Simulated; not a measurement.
**TiO(001) (P-62m bulk, slab 10 Å thick): what a tunnelling microscope would see**

Aim: relax TiO(001) (P-62m bulk, slab 10 Å thick), then simulate its STM images at several biases.

Program: an electronic-structure code. Level of theory: DFT PBE, scalar-relativistic, plane waves, PAW. These are calculated values, not measurements.

### Step 1. The structure to begin with

The structure is trigonal, space group P31m (No. 157). Conventional cell: a = 4.989 Å, b = 4.989 Å, c = 28.057 Å, α = 90.00°, β = 90.00°, γ = 120.00°. Ti (site symmetry 3) has 3 O at 2.10 Å in its first shell of neighbours. Ti (site symmetry 3m) has 3 O at 1.97 Å in its first shell of neighbours. O (site symmetry m) has 5 Ti at 1.97 to 2.10 Å in its first shell of neighbours. Around Ti (site symmetry 3) lie 6 O at 2.10 Å. Only part of the 12 independent sites is listed.

Coordinates:

```cif
data_structure
_symmetry_space_group_name_H-M 'P31m'
_symmetry_Int_Tables_number 157
_cell_length_a 4.9891
_cell_length_b 4.9891
_cell_length_c 28.0566
_cell_angle_alpha 90.000
_cell_angle_beta 90.000
_cell_angle_gamma 120.000
_cell_volume 604.79
loop_
_atom_site_label
_atom_site_type_symbol
_atom_site_symmetry_multiplicity
_atom_site_Wyckoff_symbol
_atom_site_fract_x
_atom_site_fract_y
_atom_site_fract_z
_atom_site_occupancy
Ti1 Ti 2 b 0.66667 0.33333 0.32078 1
Ti2 Ti 1 a 0.00000 0.00000 0.37199 1
O1 O 3 c 0.39444 0.00000 0.37199 1
Ti3 Ti 2 b 0.66667 0.33333 0.42319 1
Ti4 Ti 1 a 0.00000 0.00000 0.47440 1
O2 O 3 c 0.39444 0.00000 0.47440 1
Ti5 Ti 2 b 0.66667 0.33333 0.52560 1
Ti6 Ti 1 a 0.00000 0.00000 0.57681 1
O3 O 3 c 0.39444 0.00000 0.57681 1
Ti7 Ti 2 b 0.66667 0.33333 0.62801 1
Ti8 Ti 1 a 0.00000 0.00000 0.67922 1
O4 O 3 c 0.39444 0.00000 0.67922 1
```

Slab cut from the bulk at the bulk's listed lattice constants, lower half held.

### Step 2. Relaxing the atoms

input.yaml reads:

```yaml
crystal:
  lattice:
    - [4.98908777, 0.0, 0.0]
    - [-2.49454389, 4.32067675, 0.0]
    - [0.0, 0.0, 28.0565971038]
  atoms:
    - { symbol: Ti, position: [0.66666667, 0.33333334, 0.3207801704], spin: 1.0 }
    - { symbol: Ti, position: [0.33333333, 0.66666666, 0.3207801704], spin: 1.0 }
    - { symbol: Ti, position: [0.0, 0.0, 0.3719858403], spin: 1.0 }
    - { symbol: O, position: [0.39444076, 0.0, 0.3719858403] }
    - { symbol: O, position: [0.0, 0.39444076, 0.3719858403] }
    - { symbol: O, position: [0.60555924, 0.60555924, 0.3719858403] }
    - { symbol: Ti, position: [0.66666667, 0.33333334, 0.4231915002], spin: 1.0 }
    - { symbol: Ti, position: [0.33333333, 0.66666666, 0.4231915002], spin: 1.0 }
    - { symbol: Ti, position: [0.0, 0.0, 0.4743971701], spin: 1.0 }
    - { symbol: O, position: [0.39444076, 0.0, 0.4743971701] }
    - { symbol: O, position: [0.0, 0.39444076, 0.4743971701] }
    - { symbol: O, position: [0.60555924, 0.60555924, 0.4743971701] }
    - { symbol: Ti, position: [0.66666667, 0.33333334, 0.5256028299], spin: 1.0 }
    - { symbol: Ti, position: [0.33333333, 0.66666666, 0.5256028299], spin: 1.0 }
    - { symbol: Ti, position: [0.0, 0.0, 0.5768084998], spin: 1.0 }
    - { symbol: O, position: [0.39444076, 0.0, 0.5768084998] }
    - { symbol: O, position: [0.0, 0.39444076, 0.5768084998] }
    - { symbol: O, position: [0.60555924, 0.60555924, 0.5768084998] }
    - { symbol: Ti, position: [0.66666667, 0.33333334, 0.6280141597], spin: 1.0 }
    - { symbol: Ti, position: [0.33333333, 0.66666666, 0.6280141597], spin: 1.0 }
    - { symbol: Ti, position: [0.0, 0.0, 0.6792198296], spin: 1.0 }
    - { symbol: O, position: [0.39444076, 0.0, 0.6792198296] }
    - { symbol: O, position: [0.0, 0.39444076, 0.6792198296] }
    - { symbol: O, position: [0.60555924, 0.60555924, 0.6792198296] }
basis:
  ecutwfc: 420.0
  fft_grid_basis: typed
kpoints:
  mp_grid: { grid: [6, 6, 1] }
hamiltonian:
  xc: pbe
  pseudopotentials: { kind: paw }
scf:
  occupations: { method: gaussian, width: 0.05 }
output:
  forces: true
  eigenvalues: true
  populations: true
efield:
  axis: 3
  dipole_correction: true
  ramp_width: 0.04
magnetization:
  spin_polarized: true
relax:
  adjacent_minimum: "off"
  f_tol: 0.04
  max_steps: 40
  constraints: [{ sites: [0, 1, 2, 3, 4, 5, 6, 7, 8, 9, 10, 11] }]
```

Command:

```
> dft run input.yaml --threads 4 --pin off --max-ram 8847MiB --backend cpu --events-out ev --progress --plain --runs-dir out
```

What it wrote:

```text
Warning: RAYON_NUM_THREADS=4 ignored (pool sized by the plan → 4); use --threads N
Engine: dft, aarch64-unknown-linux-gnu
Pseudopotentials: kind: paw
Pseudopotential: Ti, paw, valence charge 12, recommended cutoff 420 eV (normal), Ti.paw
Pseudopotential: O, paw, valence charge 6, recommended cutoff 420 eV (normal), O.paw
Functional definition: PBE
  parameter kappa = 0.804
  parameter beta = 0.06672455060314922
  exchange = pbe_x(kappa = kappa, mu = beta*pi^2/3)
  correlation = pbe_c(beta = beta)
Crystal: 24 atoms, lattice volume = 604.795 Å³
Basis set: ecut = 420 eV, 11871 PW (Γ), exchange–correlation on 72×72×384 points (8 copies of the dense FFT grid, shifted against one another)
Bands: 138, of which v1, the nominal top of the filled ones, is band 108 counted from 1 (107 counted from 0)
Symmetry: 6 space group operations
k-points: 7 of 36 (time reversal used)
Non-local potential: Ti, projectors of the file, l = 0: 3, l = 1: 2, l = 2: 3, l = 3: 1
Non-local potential: O, projectors of the file, l = 0: 2, l = 1: 2, l = 2: 1
PAW form: soft (Blöchl's): semilocal exchange-correlation on the pseudo side does not see the compensation charge
PAW one-centre angular grid: Ti, 590 points (default); XC on 64 Gauss nodes
PAW one-centre angular grid: O, 110 points (default); XC on 64 Gauss nodes
Initial density: superposition of atomic densities (neutral atoms: chi_scale 0, normalization atom)
Starting moments: Σ|m| = 12 μB on 12 of 24 sites
Initial wavefunctions: pseudopotential atomic-orbital guess
Functional: x = pbe(κ = 0.804, μ = 0.2195149727645171), c = pbe(β = 0.06672455060314922)
SCF iter   1: F=—  HF=-36850.256521 eV  |F-HF|=—  |Δ(HF+E_count)|=         —  Δρ=6.65e-2 (↑6.65e-2 ↓5.25e-2)  dr2=1.24e2  dr2_m=3.12e0  M=3.534 μB ∫|m|=4.215 μB  β_m=0.43  ethr=3.10e-3  p=0.000 e·Å  D=5.52e-7 V/Å  ΔV_dip=-0.00 eV  dr2_dipole=2.59e1  V_vac-E_F(+/−)=6.91/6.91 eV  ⟨swp⟩=9.2  Hψ=8757  notcnv=0
Mixer restart at iter 1: flushing history
efield: sawtooth ramp at fractional position 0.9800 (placed from the atoms, in the widest stretch of the axis that holds none; the zero of the levels goes with the place), width 0.0400; the density the first Hamiltonian is built on has a dipole p = 0.000 e·Å; the dipole correction subtracts the counter field D = 5.52e-7 V/Å, which shifts the + side's vacuum level by -0.00 eV against the − side's; the planar-averaged density in the ramp window peaks in size at 1.6e-6 e/Å³
preconditioner: auto → LDOS  [metal: Δε(μ)=0.013 eV  Ē_g=9.421 eV  σ=0.050 eV  W_gap=0.14  n_scr=110 (ndim 8)  ℏωp=15.2 eV  f_vac=0.517  D(μ)=16.14/eV (n_scr^D=108)]
spin=Collinear: LDOS preconditioning applied to the charge; magnetization (m = ρ↑ − ρ↓) channel mixes plain (no charge-response kernel on spin).
SCF iter   2: F=—  HF=-36834.856608 eV  |F-HF|=—  |Δ(HF+E_count)|=    1.54e1  Δρ=3.53e-2 (↑3.53e-2 ↓2.56e-2)  dr2=3.46e1  dr2_m=1.29e0  M=2.848 μB ∫|m|=3.639 μB  β_m=0.45  ethr=3.10e-3  p=0.003 e·Å  D=8.26e-4 V/Å  ΔV_dip=-0.02 eV  dr2_dipole=7.10e0  V_vac-E_F(+/−)=5.95/5.98 eV  ⟨swp⟩=3.5  Hψ=3645  notcnv=0  defer=294
density mixer auto → msr1: a metal under ldos (density of states about μ 1.30 of a free-electron gas's, 110 screened modes)
SCF iter   3: F=—  HF=-36829.751621 eV  |F-HF|=—  |Δ(HF+E_count)|=    5.10e0  Δρ=8.01e-3 (↑7.60e-3 ↓8.01e-3)  dr2=1.31e0  dr2_m=1.06e-1  M=2.479 μB ∫|m|=2.983 μB  β_m=0.56  ethr=3.10e-3  p=-0.080 e·Å  D=-2.39e-2 V/Å  ΔV_dip=0.67 eV  dr2_dipole=1.19e-2  V_vac-E_F(+/−)=5.08/4.41 eV  ⟨swp⟩=4.6  Hψ=4697  notcnv=0  defer=297
SCF iter   4: F=—  HF=-36830.288964 eV  |F-HF|=—  |Δ(HF+E_count)|=   5.37e-1  Δρ=5.12e-3 (↑5.12e-3 ↓2.93e-3)  dr2=3.06e-1  dr2_m=5.26e-2  M=1.852 μB ∫|m|=2.259 μB  β_m=0.60  ethr=6.07e-4  p=-0.075 e·Å  D=-2.24e-2 V/Å  ΔV_dip=0.63 eV  dr2_dipole=3.68e-2  V_vac-E_F(+/−)=4.64/4.01 eV  ⟨swp⟩=4.4  Hψ=2784  notcnv=0  defer=306
SCF iter   5: F=—  HF=-36830.403544 eV  |F-HF|=—  |Δ(HF+E_count)|=   1.15e-1  Δρ=2.82e-3 (↑2.82e-3 ↓2.43e-3)  dr2=1.32e-1  dr2_m=3.11e-2  M=1.543 μB ∫|m|=2.076 μB  β_m=0.80  ethr=1.42e-4  p=-0.074 e·Å  D=-2.21e-2 V/Å  ΔV_dip=0.62 eV  dr2_dipole=6.08e-2  V_vac-E_F(+/−)=4.58/3.96 eV  ⟨swp⟩=2.3  Hψ=2558  notcnv=0  defer=306
SCF iter   6: F=—  HF=-36830.530573 eV  |F-HF|=—  |Δ(HF+E_count)|=         —  Δρ=1.90e-3 (↑1.77e-3 ↓1.90e-3)  dr2=8.87e-2  dr2_m=9.95e-3  M=1.190 μB ∫|m|=2.124 μB  β_m=0.80  ethr=6.09e-5  p=-0.056 e·Å  D=-1.68e-2 V/Å  ΔV_dip=0.47 eV  dr2_dipole=3.60e-2  V_vac-E_F(+/−)=4.46/3.99 eV  ⟨swp⟩=2.4  Hψ=2804  notcnv=0  defer=306
SCF iter   7: F=—  HF=-36830.560012 eV  |F-HF|=—  |Δ(HF+E_count)|=   2.94e-2  Δρ=2.16e-3 (↑2.16e-3 ↓2.14e-3)  dr2=3.72e-1  dr2_m=2.50e-3  M=1.216 μB ∫|m|=2.278 μB  β_m=0.32  ethr=4.11e-5  p=-0.097 e·Å  D=-2.91e-2 V/Å  ΔV_dip=0.82 eV  dr2_dipole=1.11e-1  V_vac-E_F(+/−)=4.72/3.90 eV  ⟨swp⟩=3.1  Hψ=3230  notcnv=0  defer=306  recentre
SCF iter   8: F=—  HF=-36830.530138 eV  |F-HF|=—  |Δ(HF+E_count)|=   2.99e-2  Δρ=1.28e-3 (↑1.17e-3 ↓1.28e-3)  dr2=2.22e-2  dr2_m=5.21e-3  M=1.194 μB ∫|m|=2.177 μB  β_m=0.74  ethr=4.11e-5  p=-0.064 e·Å  D=-1.91e-2 V/Å  ΔV_dip=0.54 eV  dr2_dipole=7.09e-3  V_vac-E_F(+/−)=4.50/3.96 eV  ⟨swp⟩=2.6  Hψ=2896  notcnv=0  defer=306
SCF iter   9: F=—  HF=-36830.533697 eV  |F-HF|=—  |Δ(HF+E_count)|=   3.56e-3  Δρ=6.42e-4 (↑6.01e-4 ↓6.42e-4)  dr2=1.68e-2  dr2_m=5.79e-4  M=1.186 μB ∫|m|=2.304 μB  β_m=0.56  ethr=1.03e-5  p=-0.063 e·Å  D=-1.87e-2 V/Å  ΔV_dip=0.52 eV  dr2_dipole=3.18e-3  V_vac-E_F(+/−)=4.50/3.97 eV  ⟨swp⟩=3.0  Hψ=3208  notcnv=0  defer=305
SCF iter  10: F=—  HF=-36830.533239 eV  |F-HF|=—  |Δ(HF+E_count)|=   4.58e-4  Δρ=2.31e-4 (↑2.08e-4 ↓2.31e-4)  dr2=6.52e-4  dr2_m=1.94e-4  M=1.188 μB ∫|m|=2.359 μB  β_m=0.54  ethr=7.79e-6  p=-0.067 e·Å  D=-2.02e-2 V/Å  ΔV_dip=0.57 eV  dr2_dipole=1.99e-5  V_vac-E_F(+/−)=4.51/3.95 eV  ⟨swp⟩=2.0  Hψ=2669  notcnv=0  defer=306
SCF iter  11: F=—  HF=-36830.533250 eV  |F-HF|=—  |Δ(HF+E_count)|=   1.10e-5  Δρ=1.35e-4 (↑1.32e-4 ↓1.35e-4)  dr2=1.70e-4  dr2_m=7.01e-5  M=1.190 μB ∫|m|=2.367 μB  β_m=0.64  ethr=3.02e-7  p=-0.069 e·Å  D=-2.05e-2 V/Å  ΔV_dip=0.58 eV  dr2_dipole=6.07e-6  V_vac-E_F(+/−)=4.51/3.93 eV  ⟨swp⟩=2.9  Hψ=3504  notcnv=0  defer=306
SCF iter  12: F=—  HF=-36830.533333 eV  |F-HF|=—  |Δ(HF+E_count)|=   8.30e-5  Δρ=9.19e-5 (↑9.19e-5 ↓7.88e-5)  dr2=1.61e-4  dr2_m=8.21e-6  M=1.192 μB ∫|m|=2.371 μB  β_m=0.53  ethr=7.89e-8  p=-0.069 e·Å  D=-2.06e-2 V/Å  ΔV_dip=0.58 eV  dr2_dipole=1.36e-8  V_vac-E_F(+/−)=4.51/3.93 eV  ⟨swp⟩=2.6  Hψ=3243  notcnv=0  defer=306
SCF iter  13: F=—  HF=-36830.533345 eV  |F-HF|=—  |Δ(HF+E_count)|=   1.20e-5  Δρ=2.47e-5 (↑2.47e-5 ↓2.30e-5)  dr2=3.82e-6  dr2_m=2.35e-6  M=1.192 μB ∫|m|=2.376 μB  β_m=0.56  ethr=7.47e-8  p=-0.069 e·Å  D=-2.06e-2 V/Å  ΔV_dip=0.58 eV  dr2_dipole=1.67e-7  V_vac-E_F(+/−)=4.51/3.93 eV  ⟨swp⟩=2.1  Hψ=2847  notcnv=0  defer=306
SCF iter  14: F=—  HF=-36830.533351 eV  |F-HF|=—  |Δ(HF+E_count)|=   5.67e-6  Δρ=1.45e-5 (↑1.36e-5 ↓1.45e-5)  dr2=2.48e-6  dr2_m=7.11e-7  M=1.193 μB ∫|m|=2.378 μB  β_m=0.60  ethr=1.77e-9  p=-0.069 e·Å  D=-2.07e-2 V/Å  ΔV_dip=0.58 eV  dr2_dipole=3.68e-8  V_vac-E_F(+/−)=4.51/3.93 eV  ⟨swp⟩=16.0  Hψ=11927  notcnv=0
SCF iter  15: F=-36830.533352 eV  HF=-36830.533352 eV  |F-HF|=7.65e-7  |Δ(HF+E_count)|=   1.71e-6  Δρ=1.04e-5 (↑1.04e-5 ↓8.45e-6)  dr2=1.55e-6  dr2_m=2.45e-7  M=1.193 μB ∫|m|=2.378 μB  ethr=1.15e-9  p=-0.069 e·Å  D=-2.07e-2 V/Å  ΔV_dip=0.58 eV  dr2_dipole=5.37e-9  V_vac-E_F(+/−)=4.51/3.93 eV  ⟨swp⟩=4.1  Hψ=5108  notcnv=0
WARN: the starting moments were not kept: 1 of 12 ended reversed and 2 kept their direction, counting a site from 0.1 of the cell's largest site moment. The largest reversed, site 2 (counted from 0, in the order of the report's site_moments_mub), started with +1.0 μB and closes at -2.2e-1 μB in its sphere. The net magnetisation is 1.1e0 μB in size, at most 0.1 of the 12 μB that the starting moments add up to as vectors. The SCF closed on another magnetic arrangement than the starting moments describe; that does not show which of the two is lower. To try another start: change the starting moments (crystal.atoms[].spin, magnetization.per_species, magnetization.initial_magnetization, or on a non-collinear deck that types none of these the spinor_matrix: blocks that start its atoms; where the total moment is fixed, keep their sum and leave initial_magnetization as it is; typed ones take the place of any that the run laid by itself, positive ones on a crystal's lanthanoids without a Hubbard term where scf.initial_density.shell_occupations: [] is typed); see also scf.mixing.spin_hold.
SCF 1 converged in 15 iterations: F = -36830.533352 eV  dr2 = 1.55e-6
relax step   1: F+E_penalty+E_count = -36830.53335161 eV  Δ(F+E_penalty+E_count) = +0.000e0 eV  max|allowed force component| = 3.344e0 eV/Å  Δτ_max = 0.0000 Å  (15 SCF iters, dr2 threshold 4.00e-5 eV, accepted)
[... 22 lines left out ...]
relax step   2: F+E_penalty+E_count = -36831.49786773 eV  Δ(F+E_penalty+E_count) = -9.645e-1 eV  max|allowed force component| = 1.216e0 eV/Å  Δτ_max = 0.1967 Å  (9 SCF iters, dr2 threshold 1.00e-4 eV, accepted)
[... 32 lines left out ...]
relax step   4: F+E_penalty+E_count = -36831.60440838 eV  Δ(F+E_penalty+E_count) = -4.330e-3 eV  max|allowed force component| = 5.258e-2 eV/Å  Δτ_max = 0.0155 Å  (9 SCF iters, dr2 threshold 2.13e-6 eV, accepted)
[... 16 lines left out ...]
relax step   5: F+E_penalty+E_count = -36831.60477219 eV  Δ(F+E_penalty+E_count) = -3.638e-4 eV  max|allowed force component| = 9.713e-3 eV/Å  Δτ_max = 0.0036 Å  (10 SCF iters, accepted)
SCF converged after 10 iterations
Stability not checked: this state was not tested for a lower state beside it, because the mixer in use, unlike msr1, does not test its closes by its own steps (another_mixer; see scf.mixing.algorithm and scf.lower_state_search)
Magnetization: 1.1870 μB (108.5935 up, 107.4065 down)
Absolute magnetization: 2.3811 μB (∫|ρ↑−ρ↓|, with the PAW one-centre terms)
Spin contamination: 0.4292 ħ² per cell (⟨S²⟩ above its minimum at these occupations)
Per-site moments (μB) at R_I (Å): [(0.4401066499950844, 0.8667985365701008), (0.44010664999508514, 0.8667985365701009), (-0.22184912050957073, 0.8117585732787095), (-0.002843701482553789, 0.8117585732787096), (-0.0028437014825538143, 0.8117585732787095), (-0.0028437014825538655, 0.8117585732787095), (-0.0218664480729645, 0.866798457444367), (-0.021866448072964475, 0.8667984574443671), (-0.007354626887757137, 0.8117585732787095), (-0.000575179060762322, 0.8117585732787096), (-0.000575179060762243, 0.8117585732787095), (-0.0005751790607623514, 0.8117585732787095), (0.004762077210375005, 0.8633830684147997), (0.004762077210375047, 0.8633830684147997), (-0.007821953373610758, 0.8087215144678732), (-0.0004259071945463028, 0.8087215144678738), (-0.0004259071945462327, 0.808721514467874), (-0.0004259071945462797, 0.8087215144678732), (-0.009549422769656795, 0.8216203797260284), (-0.009549422769656691, 0.8216203797260285), (-0.003284997991351247, 0.7661797461575154), (-0.0012211765364403737, 0.7661797461575158), (-0.0012211765364404253, 0.7661797461575159), (-0.0012211765364404312, 0.7661797461575154)]
Free energy (F): -36831.604772 eV
Harris-Foulkes:  -36831.604772 eV  (|F-HF|=3.66e-8)
Internal energy: -36831.601758 eV  (E = F + TS)
E sigma→0 (E₀):  -36831.603265 eV
Entropy (-TS):   -0.003014 eV (-0.126 meV/atom)
Fermi energy:    3.958606 eV
Dipole field:    D = -0.006245 V/Å  (p = -0.020874 e·Å, saw-weighted, corrected)
Work function:   Φ+ = 4.1162 eV   Φ− = 3.9410 eV
Levels:          The Fermi level and band energies are counted from a zero that moves with the ramp; work functions are not
--- Per-component energies (eV) ---
  E_band       = -3913.028470
  E_kinetic    = 5401.359696
  E_local      = -336444.030982  (includes V_loc(G=0)·N_el)
  E_nonlocal   = 665.576281
  E_hartree    = 165774.372911
  E_xc         = -2065.664864
  E_vxc        = -2608.552032  (∫ρ·V_xc dr)
  E_paw        = -14467.620044  (= ΣΔE_a)
  E_vpaw       = -2476.207725  (= ΣTr[D̂ρ^β])
  E_aug_tail   = 0.030850  (compensation charges beyond the density's cutoff)
  E_efield     = 0.000065  (sawtooth field / dipole correction)
  E_vefield    = 0.085191  (∫n·V_field dr)
  E_ewald      = 144304.374330
  E_smearing   = -0.003014  (= −TS)
  E_closure    = -0.000000  (closes the sum)
  Σ components = -36831.604772   (vs F -36831.604772, Δ=0.00e0)
--- Forces (eV/Å), atoms counted from 1 ---
  atom   1  Ti    -0.00000000    -0.00000000     0.20685262
  atom   2  Ti     0.00000000     0.00000000     0.20685262
  atom   3  Ti    -0.00000000    -0.00000000    -0.34393099
  atom   4  O      0.06171743     0.00000000     0.09033322
  atom   5  O     -0.03085871     0.05344886     0.09033322
  atom   6  O     -0.03085871    -0.05344886     0.09033322
  atom   7  Ti     0.00000000     0.00000000    -0.27071596
  atom   8  Ti    -0.00000000    -0.00000000    -0.27071596
  atom   9  Ti    -0.00000000    -0.00000000    -0.19271286
  atom  10  O     -0.08969599    -0.00000000     0.12938764
  atom  11  O      0.04484800    -0.07767901     0.12938764
  atom  12  O      0.04484800     0.07767901     0.12938764
  atom  13  Ti     0.00000000     0.00000000     0.00412275
  atom  14  Ti    -0.00000000    -0.00000000     0.00412275
  atom  15  Ti     0.00000000    -0.00000000     0.00971336
  atom  16  O      0.00231330     0.00000000    -0.00759659
  atom  17  O     -0.00115665     0.00200337    -0.00759659
  atom  18  O     -0.00115665    -0.00200337    -0.00759659
  atom  19  Ti     0.00000000     0.00000000     0.00073595
  atom  20  Ti    -0.00000000    -0.00000000     0.00073595
  atom  21  Ti    -0.00000000    -0.00000000     0.00509036
  atom  22  O      0.00080605     0.00000000     0.00115449
  atom  23  O     -0.00040303     0.00069806     0.00115449
  atom  24  O     -0.00040303    -0.00069806     0.00115449
  max |Σ_I F_I| component: 1.32e-5 eV/Å
--- Band table (eV; the first three rows and the last of 14) ---
[... 4 lines left out ...]
--- Relaxed structure (5 steps of the walk, 5 accepted, 0 SCFs on fresh bases) ---
  F+E_penalty+E_count = -36831.60477219 eV   max|allowed force component| = 9.713e-3 eV/Å
  atoms:
    - { symbol: Ti, position: [0.6666666666666667, 0.33333333333333337, 0.32078017040000006] }
    - { symbol: Ti, position: [0.33333333333333337, 0.6666666666666666, 0.32078017040000006] }
    - { symbol: Ti, position: [0.0, 0.0, 0.3719858403] }
    - { symbol: O, position: [0.39444076000000006, -5.169878828456423e-26, 0.3719858403] }
    - { symbol: O, position: [0.0, 0.39444076, 0.3719858403] }
    - { symbol: O, position: [0.60555924, 0.60555924, 0.3719858403] }
    - { symbol: Ti, position: [0.6666666666666667, 0.33333333333333337, 0.42319150020000007] }
    - { symbol: Ti, position: [0.33333333333333337, 0.6666666666666666, 0.42319150020000007] }
    - { symbol: Ti, position: [0.0, 0.0, 0.4743971701] }
    - { symbol: O, position: [0.39444076000000006, -5.169878828456423e-26, 0.4743971701] }
    - { symbol: O, position: [0.0, 0.39444076, 0.4743971701] }
    - { symbol: O, position: [0.60555924, 0.60555924, 0.4743971701] }
    - { symbol: Ti, position: [0.6666666666666667, 0.33333333333333337, 0.5263679788095097] }
    - { symbol: Ti, position: [0.33333333333333337, 0.6666666666666666, 0.5263679788095097] }
    - { symbol: Ti, position: [-7.487411081534509e-34, -1.1886594349535025e-33, 0.5750408200711044] }
    - { symbol: O, position: [0.3928053655083917, -1.512188523347738e-19, 0.5770325599120022] }
    - { symbol: O, position: [0.0, 0.3928053655083918, 0.5770325599120022] }
    - { symbol: O, position: [0.6071946344916084, 0.6071946344916085, 0.5770325599120022] }
    - { symbol: Ti, position: [0.6666666666666667, 0.33333333333333337, 0.6302588204927306] }
    - { symbol: Ti, position: [0.33333333333333337, 0.6666666666666666, 0.6302588204927306] }
    - { symbol: Ti, position: [-2.3176332229822815e-33, -2.615050756449793e-33, 0.6721384710104149] }
    - { symbol: O, position: [0.37218821307177863, -1.993735490957028e-18, 0.6737135634450242] }
    - { symbol: O, position: [0.0, 0.37218821307177863, 0.6737135634450242] }
    - { symbol: O, position: [0.6278117869282216, 0.6278117869282216, 0.6737135634450242] }
--- Löwdin populations: 24 sites ---
  site symbol       q [e]    m [muB]
     0     Ti     11.4751     0.8174
     1     Ti     11.4751     0.8174
     2     Ti     11.3720    -0.3938
     3      O      6.6556     0.0030
     4      O      6.6556     0.0030
     5      O      6.6556     0.0030
     6     Ti     11.1990    -0.0300
     7     Ti     11.1990    -0.0300
     8     Ti     11.3821    -0.0150
     9      O      6.6473    -0.0006
    10      O      6.6473    -0.0006
    11      O      6.6473    -0.0006
    12     Ti     11.1957     0.0071
    13     Ti     11.1957     0.0071
    14     Ti     11.3679    -0.0149
    15      O      6.6514    -0.0003
    16      O      6.6514    -0.0003
    17      O      6.6514    -0.0003
    18     Ti     11.0654    -0.0161
    19     Ti     11.0654    -0.0161
    20     Ti     11.0300    -0.0093
    21      O      6.6079    -0.0017
    22      O      6.6079    -0.0017
    23      O      6.6079    -0.0017
  spilling = 0.005976 (of n_electrons = 216.000000)
```

It took 5.1 min on 4 threads of Arm Neoverse V1, shared host; peak memory 2.3 GiB.

The steps of the relaxation:

| step | E - E(step 1) (eV/cell) | largest force component (eV/Å) |
| --- | --- | --- |
| 1 | 0.0000 | 3.3445 |
| 2 | -0.9645 | 1.2159 |
| 3 | -1.0667 | 0.1847 |
| 4 | -1.0711 | 0.0526 |
| 5 | -1.0714 | 0.0097 |

Step 1 is the start.

The cell repeats along c, and a dipole correction in the vacuum removes the field between the copies.

Atoms 1, 2, 3, 4, 5, 6, 7, 8, 9, 10, 11, 12 (counted from 1; the input counts from 0) are held at their places.

This gives work function 4.12 eV (top face), 3.94 eV (bottom face); dipole along +c -0.021 e·Å per cell.

(Part 1 of 2 ends here.)
